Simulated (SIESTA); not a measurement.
Crystal: TePb2S.

```
Pb Te S
1.0
     2.22198    1.28286    7.25989
    -2.22198    1.28286    7.25989
     0.00000   -2.56572    7.25989
Pb Te S
2 1 1
Direct
  0.25829 0.25829 0.25829
  0.74171 0.74171 0.74171
  0.50000 0.50000 0.50000
  0.00000 0.00000 0.00000
```

The cell comes from a database or a generator and needn't be the stable form of this composition.

```yaml
Program: SIESTA 5.4.2
Task: single point
Functional: PBEsol
Potentials_or_basis: PseudoDojo 0.4 standard (PBEsol files)
Basis: DZP (energy shift 0.003 Ry; two zetas on semicore shells)
Grid_cutoff: 500 Ry
Energy_shift: 0.003 Ry
k_mesh: 7 × 7 × 7
Occupations: fermi-dirac, width 0.05 eV
Spin: no spin polarisation
```

On this cell: pressure -2.0 GPa; largest force 0.033 eV/Å; band gap on the k mesh 0.71 eV, direct.

The same run follows on a disturbed copy (atoms moved at random, drawn with an rms of 0.05 Å):

```
Pb Te S
1.0
     2.22198    1.28286    7.25989
    -2.22198    1.28286    7.25989
     0.00000   -2.56572    7.25989
Pb Te S
2 1 1
Direct
  0.25477 0.28110 0.24008
  0.74612 0.75062 0.72604
  0.50777 0.50992 0.48438
  0.00236 0.00126 0.99287
```

**Question.** What does the disturbed cell give?

**Answer.** The energy moves by +1.4 meV/atom; pressure -2.0 GPa; largest force 0.135 eV/Å; band gap on the k mesh 0.72 eV, direct.

Forces in eV/Å, atoms in the order of the input:
```
Pb   0.076 -0.019 -0.047
Pb  -0.045  0.015  0.061
Te  -0.009 -0.070 -0.115
S   -0.022  0.074  0.100
```

Stress tensor (GPa, compression positive):
```
-1.92  0.03  0.01
 0.03 -1.93  0.01
 0.01  0.01 -2.02
```

Caveats: spin-orbit coupling is left out, which as a rule narrows the gap of such compounds by several tenths of an eV; an odd mesh through Γ misses points on the zone boundary, where band edges often lie; the basis of atomic orbitals isn't converged, which shifts pressures, moduli and gaps.

Run times: of two timed runs behind this (PBEsol single point; inputs of 4 atoms), the shorter took 2.6 min of wall time and the longer 3 min, on one thread of Intel Xeon Platinum 8488C (Sapphire Rapids). Launch command of the longer: `siesta < TePb2S.fdf > TePb2S.out 2>&1`. The hosts were shared with other jobs.
